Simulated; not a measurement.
**The series with 87 electrons, Fr to Am⁸⁺**

What does a rising nuclear charge do to the levels of a fixed set of electrons? The series is run ion by ion, each ion in its NIST ground configuration.

The numbers are computed with a radial shooting solver on a logarithmic mesh, Libxc functionals (scalar-relativistic Kohn-Sham, r2SCAN, spin-unpolarised, spherical densities, finite nucleus), except any that are marked as measured or tabulated.

## 1. The atom as given

```
electrons     : 87
ions          : Fr, Ra⁺, Ac²⁺, Th³⁺, Pa⁴⁺, U⁵⁺, Np⁶⁺, Pu⁷⁺, Am⁸⁺
configuration : NIST ground configuration of each
```

In the logs a row gives level, spin channel, occupation and eigenvalue; Etot, Ekin, Encl (electron-nucleus), Eh (Hartree) and Exc are energies, all in hartree; err is the last residual, it the number of iterations.

## 2. Fr, [Rn] 7s1

Settings of this run:

```text
Z 87
configuration [Rn] 7s1
relativity scalar-relativistic
functional r2scan,r2scan
spin unpolarised
nucleus finite rms 5.6951 fm
c 137.035999084
```

Launch:

```
$ python run_ks.py task.json out
```

All runs below come from this command, one after another.

Log:

```text
1s      1   2.0000       -3727.42460517
2s      1   2.0000        -683.15247594
2p      1   6.0000        -577.59048550
3s      1   2.0000        -169.01581407
3p      1   6.0000        -139.14679633
3d      1  10.0000        -110.87549960
4s      1   2.0000         -41.19065558
4p      1   6.0000         -31.37562291
4d      1  10.0000         -20.67167481
4f      1  14.0000          -9.07333910
5s      1   2.0000          -8.29140989
5p      1   6.0000          -5.39756613
5d      1  10.0000          -2.17122895
6s      1   2.0000          -1.08074030
6p      1   6.0000          -0.47097401
7s      1   1.0000          -0.07786687
Etot -24251.304716471328
Ekin 27898.209230693465
Encl -60895.145948516365
Eh 9173.98721330814
Exc -428.3552119565675
err 4.1473262342386195e-06
it 12
```

The top filled level is 7s, -2.119 eV.

From the orbitals of this run (lengths in bohr):

```
level  occupation  energy (eV)     <r>  outermost maximum (interpolated)  90 % within  nodes
   4d          10      -562.50  0.3912                             0.356        0.580      1
   4f          14      -246.90  0.3973                             0.315        0.621      0
   5s           2      -225.62  0.7520                             0.705         1.06      4
   5p           6      -146.88  0.8484                             0.783         1.21      3
   5d          10      -59.082   1.034                             0.906         1.52      2
   6s           2      -29.408   1.775                              1.59         2.55      5
   6p           6      -12.816   2.252                              1.94         3.30      4
   7s           1       -2.119   5.757                              4.94         8.53      6
```

Radial density 4πr²ρ:

```
r (bohr)  4πr²ρ (e/bohr)
0.000802           12.17
 0.00132           23.99
 0.00216           44.51
 0.00355           74.95
 0.00583           108.1
 0.00958           123.7
  0.0156           112.2
  0.0256           121.1
  0.0421           166.4
  0.0691           139.1
   0.113           155.1
   0.186           111.2
   0.306           110.8
   0.498           54.95
   0.819           29.76
    1.34           10.63
    2.21           4.483
    3.62          0.7744
    5.95          0.1979
    9.77         0.03013
```

## 3. Ra⁺, [Rn] 7s1

Settings of this run:

```text
Z 88
configuration [Rn] 7s1 6d0 7p0
relativity scalar-relativistic
functional r2scan,r2scan
spin unpolarised
nucleus finite rms 5.7211 fm
c 137.035999084
```

Log:

```text
1s      1   2.0000       -3831.03399116
2s      1   2.0000        -705.52077418
2p      1   6.0000        -594.65461899
3s      1   2.0000        -175.67921603
3p      1   6.0000        -144.41106669
3d      1  10.0000        -115.28731355
4s      1   2.0000         -43.56417781
4p      1   6.0000         -33.29322832
4d      1  10.0000         -22.24797895
4f      1  14.0000         -10.33114816
5s      1   2.0000          -9.26585118
5p      1   6.0000          -6.20384785
5d      1  10.0000          -2.80997100
6s      1   2.0000          -1.52916929
6p      1   6.0000          -0.83820276
7s      1   1.0000          -0.27676697
6d      1   0.0000          -0.21336716
7p      1   0.0000          -0.15984729
Etot -24965.73608493107
Ekin 28833.675354182553
Encl -62745.14276215773
Eh 9382.299500767796
Exc -436.56817772368936
err 2.389788162542064e-06
it 12
```

It took 0.15 s on 1 thread of Arm Neoverse V2, shared host; peak memory 0.23 GiB.

Highest occupied level: 7s at -7.531 eV.

## 4. Ac²⁺, [Rn] 7s1

Settings of this run:

```text
Z 89
configuration [Rn] 7s1 6d0 7p0
relativity scalar-relativistic
functional r2scan,r2scan
spin unpolarised
nucleus finite rms 5.6697 fm
c 137.035999084
```

Log:

```text
1s      1   2.0000       -3936.88270305
2s      1   2.0000        -728.52291825
2p      1   6.0000        -612.07423036
3s      1   2.0000        -182.58788185
3p      1   6.0000        -149.84945580
3d      1  10.0000        -119.84993097
4s      1   2.0000         -46.07041757
4p      1   6.0000         -35.32090128
4d      1  10.0000         -23.92603689
4f      1  14.0000         -11.68801703
5s      1   2.0000         -10.32870496
5p      1   6.0000          -7.09000581
5d      1  10.0000          -3.52500686
6s      1   2.0000          -2.04201092
6p      1   6.0000          -1.26627545
7s      1   1.0000          -0.52798307
6d      1   0.0000          -0.51318042
7p      1   0.0000          -0.35800750
Etot -25693.918311826637
Ekin 29796.309933090655
Encl -64633.58313806147
Eh 9588.149954629951
Exc -444.79506148577707
err 1.6397180363049155e-06
it 11
```

Run time: 0.14 s. Hardware: 1 thread of Arm Neoverse V2, shared host; peak memory 0.23 GiB.

The top filled level is 7s, -14.367 eV.

## 5. Th³⁺, [Rn] 5f1

Settings of this run:

```text
Z 90
configuration [Rn] 5f1 7s0 6d0 7p0
relativity scalar-relativistic
functional r2scan,r2scan
spin unpolarised
nucleus finite rms 5.7848 fm
c 137.035999084
```

Log:

```text
1s      1   2.0000       -4044.43421417
2s      1   2.0000        -751.84918378
2p      1   6.0000        -629.58244398
3s      1   2.0000        -189.44976143
3p      1   6.0000        -155.17959119
3d      1  10.0000        -124.28051440
4s      1   2.0000         -48.42604383
4p      1   6.0000         -37.17820873
4d      1  10.0000         -25.42521290
4f      1  14.0000         -12.86211670
5s      1   2.0000         -11.20352751
5p      1   6.0000          -7.78574895
5d      1  10.0000          -4.05798655
5f      1   1.0000          -0.80887384
6s      1   2.0000          -2.42553414
6p      1   6.0000          -1.59445699
7s      1   0.0000          -0.71934885
6d      1   0.0000          -0.76202207
7p      1   0.0000          -0.52046123
Etot -26435.31716371371
Ekin 30782.01711273879
Encl -66578.58568813928
Eh 9814.693201578484
Exc -453.4417898916987
err 4.326713753406844e-06
it 11
```

It took 0.15 s on 1 thread of Arm Neoverse V2, shared host; peak memory 0.23 GiB.

Highest occupied level: 5f at -22.011 eV.

## 6. Pa⁴⁺, [Rn] 5f1

Settings of this run:

```text
Z 91
configuration [Rn] 5f1 7s0 6d0 7p0
relativity scalar-relativistic
functional r2scan,r2scan
spin unpolarised
nucleus finite rms 5.6995 fm
c 137.035999084
```

Log:

```text
1s      1   2.0000       -4154.70452780
2s      1   2.0000        -776.07429453
2p      1   6.0000        -647.65080536
3s      1   2.0000        -196.78498386
3p      1   6.0000        -160.89713634
3d      1  10.0000        -129.07363944
4s      1   2.0000         -51.13042846
4p      1   6.0000         -39.35703240
4d      1  10.0000         -27.23725259
4f      1  14.0000         -14.34713311
5s      1   2.0000         -12.37926996
5p      1   6.0000          -8.76900621
5d      1  10.0000          -4.86594573
5f      1   1.0000          -1.37216932
6s      1   2.0000          -3.02344241
6p      1   6.0000          -2.10305464
7s      1   0.0000          -1.03252031
6d      1   0.0000          -1.15112518
7p      1   0.0000          -0.77881221
Etot -27191.374200444377
Ekin 31799.833548479655
Encl -68550.7218035303
Eh 10021.31248815115
Exc -461.7984335448882
err 7.046387782882213e-06
it 11
```

It took 0.15 s on 1 thread of Arm Neoverse V2, shared host; peak memory 0.23 GiB.

The top filled level is 5f, -37.339 eV.

## 7. U⁵⁺, [Rn] 5f1

Settings of this run:

```text
Z 92
configuration [Rn] 5f1 7s0 6d0 7p0
relativity scalar-relativistic
functional r2scan,r2scan
spin unpolarised
nucleus finite rms 5.8571 fm
c 137.035999084
```

Log:

```text
1s      1   2.0000       -4266.85310694
2s      1   2.0000        -800.88349624
2p      1   6.0000        -666.06894165
3s      1   2.0000        -204.34467512
3p      1   6.0000        -166.77754943
3d      1  10.0000        -134.00419670
4s      1   2.0000         -53.95209696
4p      1   6.0000         -41.63248089
4d      1  10.0000         -29.13689025
4f      1  14.0000         -15.91681260
5s      1   2.0000         -13.62961768
5p      1   6.0000          -9.81832948
5d      1  10.0000          -5.73566975
5f      1   1.0000          -2.00584243
6s      1   2.0000          -3.67071833
6p      1   6.0000          -2.65655424
7s      1   0.0000          -1.38335652
6d      1   0.0000          -1.58715989
7p      1   0.0000          -1.07372059
Etot -27960.452416807475
Ekin 32840.200043937264
Encl -70557.1425850857
Eh 10226.657589891158
Exc -470.1674655501914
err 4.674289628936328e-06
it 12
```

It took 0.15 s on 1 thread of Arm Neoverse V2, shared host; peak memory 0.23 GiB.

Highest occupied level: 5f at -54.582 eV.

## 8. Np⁶⁺, [Rn] 5f1

Settings of this run:

```text
Z 93
configuration [Rn] 5f1 7s0 6d0 7p0
relativity scalar-relativistic
functional r2scan,r2scan
spin unpolarised
nucleus finite rms 5.7436 fm
c 137.035999084
```

Log:

```text
1s      1   2.0000       -4381.79241570
2s      1   2.0000        -826.43442760
2p      1   6.0000        -684.82868559
3s      1   2.0000        -212.16230888
3p      1   6.0000        -172.81447622
3d      1  10.0000        -139.06535431
4s      1   2.0000         -56.89604421
4p      1   6.0000         -43.99857147
4d      1  10.0000         -31.11798383
4f      1  14.0000         -17.56501773
5s      1   2.0000         -14.95160148
5p      1   6.0000         -10.92789868
5d      1  10.0000          -6.66150317
5f      1   1.0000          -2.70152844
6s      1   2.0000          -4.36396637
6p      1   6.0000          -3.25136423
7s      1   0.0000          -1.76903708
6d      1   0.0000          -2.06559476
7p      1   0.0000          -1.40210943
Etot -28744.89857617588
Ekin 33917.07396703477
Encl -72614.73178587771
Eh 10431.341787689415
Exc -478.58254502235644
err 4.015627353648492e-06
it 12
```

It took 0.15 s on 1 thread of Arm Neoverse V2, shared host; peak memory 0.23 GiB.

5f is the highest filled level (-73.512 eV).

## 9. Pu⁷⁺, [Hg] 5f3 6p4

Settings of this run:

```text
Z 94
configuration [Hg] 5f3 6p4 7s0 6d0 7p0
relativity scalar-relativistic
functional r2scan,r2scan
spin unpolarised
nucleus finite rms 5.8948 fm
c 137.035999084
```

Log:

```text
1s      1   2.0000       -4498.33148889
2s      1   2.0000        -852.26542385
2p      1   6.0000        -703.62740260
3s      1   2.0000        -219.84666882
3p      1   6.0000        -178.65388704
3d      1  10.0000        -143.90228986
4s      1   2.0000         -59.60632340
4p      1   6.0000         -46.11139670
4d      1  10.0000         -32.83654658
4f      1  14.0000         -18.94338156
5s      1   2.0000         -16.02062111
5p      1   6.0000         -11.79664798
5d      1  10.0000          -7.37397480
5f      1   3.0000          -3.25626075
6s      1   2.0000          -4.94995172
6p      1   4.0000          -3.76876486
7s      1   0.0000          -2.16771135
6d      1   0.0000          -2.51553678
7p      1   0.0000          -1.76330130
Etot -29541.49699863078
Ekin 35014.6567703679
Encl -74731.1307073815
Eh 10662.433100997678
Exc -487.45616261486487
err 5.320715873945392e-06
it 12
```

It took 0.15 s on 1 thread of Arm Neoverse V2, shared host; peak memory 0.23 GiB.

The top filled level is 5f, -88.607 eV.

## 10. Am⁸⁺, [Hg] 5f3 6p4

Settings of this run:

```text
Z 95
configuration [Hg] 5f3 6p4 7s0 6d0 7p0
relativity scalar-relativistic
functional r2scan,r2scan
spin unpolarised
nucleus finite rms 5.9048 fm
c 137.035999084
```

Log:

```text
1s      1   2.0000       -4617.79809461
2s      1   2.0000        -879.10699454
2p      1   6.0000        -723.03588487
3s      1   2.0000        -228.09628344
3p      1   6.0000        -184.95669095
3d      1  10.0000        -149.17486981
4s      1   2.0000         -62.73817855
4p      1   6.0000         -48.61194263
4d      1  10.0000         -34.93305617
4f      1  14.0000         -20.70024962
5s      1   2.0000         -17.44372768
5p      1   6.0000         -12.98977419
5d      1  10.0000          -8.37793624
5f      1   3.0000          -4.03726312
6s      1   2.0000          -5.71390246
6p      1   4.0000          -4.42738082
7s      1   0.0000          -2.61070013
6d      1   0.0000          -3.05855977
7p      1   0.0000          -2.14794035
Etot -30354.545511441524
Ekin 36150.03809959171
Encl -76878.04745570125
Eh 10869.481707499563
Exc -496.01786283154587
err 6.320599047645733e-06
it 10
```

Run time: 0.14 s. Hardware: 1 thread of Arm Neoverse V2, shared host; peak memory 0.23 GiB.

Highest occupied level: 5f at -109.86 eV.

## 11. What came out

```
 ion  E (hartree)  ε(5p) (eV)  ε(5d) (eV)  ε(6s) (eV)  ε(6p) (eV)  ε(7s, empty in some) (eV)  <r>(6p) (bohr)
  Fr  -24251.3047     -146.88     -59.082     -29.408     -12.816                     -2.119           2.252
 Ra⁺  -24965.7361     -168.82     -76.463     -41.611     -22.809                     -7.531           2.080
Ac²⁺  -25693.9183     -192.93     -95.920     -55.566     -34.457                    -14.367           1.942
Th³⁺  -26435.3172     -211.86     -110.42     -66.002     -43.387                    -19.574           1.867
Pa⁴⁺  -27191.3742     -238.62     -132.41     -82.272     -57.227                    -28.096           1.765
 U⁵⁺  -27960.4524     -267.17     -156.08     -99.885     -72.289                    -37.643           1.676
Np⁶⁺  -28744.8986     -297.36     -181.27     -118.75     -88.474                    -48.138           1.598
Pu⁷⁺  -29541.4970     -321.00     -200.66     -134.70     -102.55                    -58.986           1.553
Am⁸⁺  -30354.5455     -353.47     -227.98     -155.48     -120.48                    -71.041           1.489
```

**Reading.** From Fr to Am⁸⁺ the 6p level deepens by a factor 9.40 and shrinks by a factor 1.51. The order of these tabulated levels, which need not hold every outer shell, does not change along the series.
